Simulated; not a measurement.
## Molecular dynamics of TiNi

Input file:

```yaml
accuracy: low
crystal:
  lattice:
    - [-3.036204, -4.303909, 0.0]
    - [3.036204, -4.303909, 0.0]
    - [-1.317842, 0.0, 9.645521]
  atoms:
    - { symbol: Ti, position: [0.869342, 0.30640862, 0.43315715] }
    - { symbol: Ti, position: [0.07335429, 0.61303076, 0.18676557] }
    - { symbol: Ni, position: [0.61745074, 0.61496417, 0.12124102] }
    - { symbol: Ni, position: [0.35258936, 0.25442315, 0.43040439] }
    - { symbol: Ti, position: [0.66590226, 0.42393366, 0.87233276] }
    - { symbol: Ti, position: [0.03255721, 0.55264435, 0.69959169] }
    - { symbol: Ni, position: [0.45431933, 0.58574836, 0.65104143] }
    - { symbol: Ni, position: [0.24243084, 0.35368874, 0.94239195] }
    - { symbol: Ti, position: [0.39979237, 0.81809235, 0.41567309] }
    - { symbol: Ti, position: [0.64570377, 0.12851386, 0.17776721] }
    - { symbol: Ni, position: [0.12035134, 0.09593889, 0.24822459] }
    - { symbol: Ni, position: [0.95694678, 0.79078138, 0.41891028] }
    - { symbol: Ti, position: [0.16278631, 0.95968757, 0.96207611] }
    - { symbol: Ti, position: [0.60996136, 0.06497207, 0.66261414] }
    - { symbol: Ni, position: [0.05169, 0.0058146, 0.67245996] }
    - { symbol: Ni, position: [0.76962973, 0.90653651, 0.94065496] }
basis:
  ecutwfc: 420.0
kpoints:
  mp_grid: { grid: [2, 2, 1] }
hamiltonian:
  xc: pbe
scf:
  occupations: { method: fermi_dirac, width: 0.17 }
  lower_state_search: "off"
md:
  timestep: 4.5
  n_steps: 300
  ensemble: npt_langevin
  temperature: 1400.0
  initial_velocities: maxwell_boltzmann
  seed: 57509
  friction: 0.02
  pressure: 0.0
  fix_cell: []
```

Run as:

```bash
$ dft run input.yaml --threads 2 --pin off --max-ram 5120MiB --backend cpu --events-out ev --progress --plain --runs-dir out
```

It goes on from the last frame of an earlier run, with new velocities.

Output, in part (step lines):

```
md step     0: t =     0.00 fs  T =  1312.5 K  F+E_penalty+E_count = -66716.87266676 eV  E_kin = 2.714460 eV  conserved = -66714.82533329 eV  P_inst = -6.8811 GPa  V = 252.0866 Å³  selection 1  (10 SCF iters)
md step     1: t =     4.50 fs  T =  1116.3 K  F+E_penalty+E_count = -66716.63451703 eV  E_kin = 2.308694 eV  conserved = -66714.82227911 eV  P_inst = -6.5833 GPa  V = 252.2011 Å³  selection 1  (9 SCF iters)
md step     2: t =     9.00 fs  T =   985.2 K  F+E_penalty+E_count = -66716.50601863 eV  E_kin = 2.037647 eV  conserved = -66714.82062132 eV  P_inst = -6.6016 GPa  V = 252.3606 Å³  selection 1  (9 SCF iters)
md step     3: t =    13.50 fs  T =  1072.2 K  F+E_penalty+E_count = -66716.49234440 eV  E_kin = 2.217502 eV  conserved = -66714.82333119 eV  P_inst = -6.6964 GPa  V = 252.3707 Å³  selection 1  (9 SCF iters)
md step     4: t =    18.00 fs  T =   916.2 K  F+E_penalty+E_count = -66716.54711931 eV  E_kin = 1.894819 eV  conserved = -66714.82392215 eV  P_inst = -7.1236 GPa  V = 252.2800 Å³  selection 1  (9 SCF iters)
md step     5: t =    22.50 fs  T =   956.0 K  F+E_penalty+E_count = -66716.62766672 eV  E_kin = 1.977244 eV  conserved = -66714.82516781 eV  P_inst = -7.3882 GPa  V = 252.0772 Å³  selection 1  (8 SCF iters)
md step     6: t =    27.00 fs  T =  1348.4 K  F+E_penalty+E_count = -66716.66402178 eV  E_kin = 2.788652 eV  conserved = -66714.82494109 eV  P_inst = -7.2442 GPa  V = 251.8837 Å³  selection 1  (8 SCF iters)
md step     7: t =    31.50 fs  T =  1143.7 K  F+E_penalty+E_count = -66716.68297100 eV  E_kin = 2.365383 eV  conserved = -66714.82255129 eV  P_inst = -7.5659 GPa  V = 251.7357 Å³  selection 1  (8 SCF iters)
[... lines left out ...]
```

The steps, from the saved trajectory:

```
time (fs)  T (K)  potential energy less start (eV)  conserved less start (meV/atom)  P (GPa)  volume (Å³)
        0   1312                             0.000                             0.00     -6.9        252.1
       45   1327                             0.140                             0.25     -7.5        251.0
       90   1564                            -0.146                            -0.02     -4.9        247.9
      135   1219                             0.586                             0.60     -1.1        243.6
      180   2243                            -1.344                            -0.07     -3.1        241.5
      225   1730                            -1.356                            -0.21     -2.7        237.5
      270   1620                            -0.725                            -0.01     -2.2        236.5
      315   1302                             0.140                            -0.20      1.3        236.8
      360   1666                            -0.734                            -0.21      0.3        235.0
      405   1729                            -0.966                            -0.64     -0.4        235.3
      450   1526                            -0.917                            -0.53      0.4        235.2
      495   1585                            -1.025                            -0.33      2.7        232.2
      540   1526                            -1.154                            -0.20      2.8        231.1
      585   1799                            -1.745                             0.02      1.2        230.9
      630   1102                            -0.990                             0.23      3.9        229.0
      675   1369                            -1.461                            -0.08      1.7        230.4
      720   1797                            -1.049                            -0.08      0.6        235.5
      765   1066                            -1.503                             0.21     -2.8        239.5
      810   1789                            -1.329                            -0.01     -1.5        237.8
      855   1344                            -0.724                            -0.08      1.3        235.5
      900   1477                            -1.734                            -0.70     -0.2        234.0
      945   1366                            -1.570                            -0.23     -3.2        240.2
      990   2001                            -0.863                            -0.19     -4.5        244.7
     1035   1369                            -0.964                             0.06     -6.6        245.1
     1080   1374                            -1.065                             0.01     -6.6        246.5
     1125    985                            -0.949                             0.00     -7.4        246.6
     1170   1297                            -1.450                             0.17     -5.0        241.0
     1215   1775                            -1.807                            -0.08     -0.6        234.6
     1260   1554                            -1.773                            -0.48      3.5        226.7
     1305   1730                            -1.533                            -0.45      4.9        225.8
     1350   1589                            -2.235                            -0.13      2.7        228.2
```

All steps were run. The conserved energy stayed within 1.4 meV per atom of its start (net change -0.13 meV per atom), so the integration is sound. A run of 1.4 ps of so small a system gives no equilibrium averages. Spin polarisation was left off. Limits of this set-up: coarse k mesh, magnetic elements without spin, low accuracy level. The cell's volume went from 252 to 228 Å³.

Mean squared displacements from the first frame to the last, about the centre of mass, the cell's change included: Ti 0.65 Å², Ni 0.93 Å².

Last frame:

```xyz
16
Lattice="-2.9646 -4.0653 0.2089 3.0441 -4.1214 0.0616 -1.5380 -0.2910 9.3256" Properties=species:S:1:pos:R:3
Ti -2.327 -5.307 3.765
Ti 0.253 -2.724 1.131
Ni -1.235 -4.741 1.217
Ni -1.152 -3.050 3.280
Ti -1.310 -4.893 8.475
Ti 0.471 -3.099 6.210
Ni -1.066 -5.033 6.098
Ni 0.365 -2.944 8.528
Ti 0.746 -4.974 4.086
Ti -2.948 -2.736 1.895
Ni -1.300 -0.551 1.649
Ni -0.862 -7.240 4.166
Ti 1.398 -4.879 8.154
Ti -2.299 -2.978 6.072
Ni -0.608 -1.002 5.941
Ni -0.230 -6.910 9.046
```

Time of the run: 13 min on 2 threads of Intel(R) Xeon(R) Platinum 8488C (Sapphire Rapids), with other jobs on the host, peak memory 0.92 GiB.
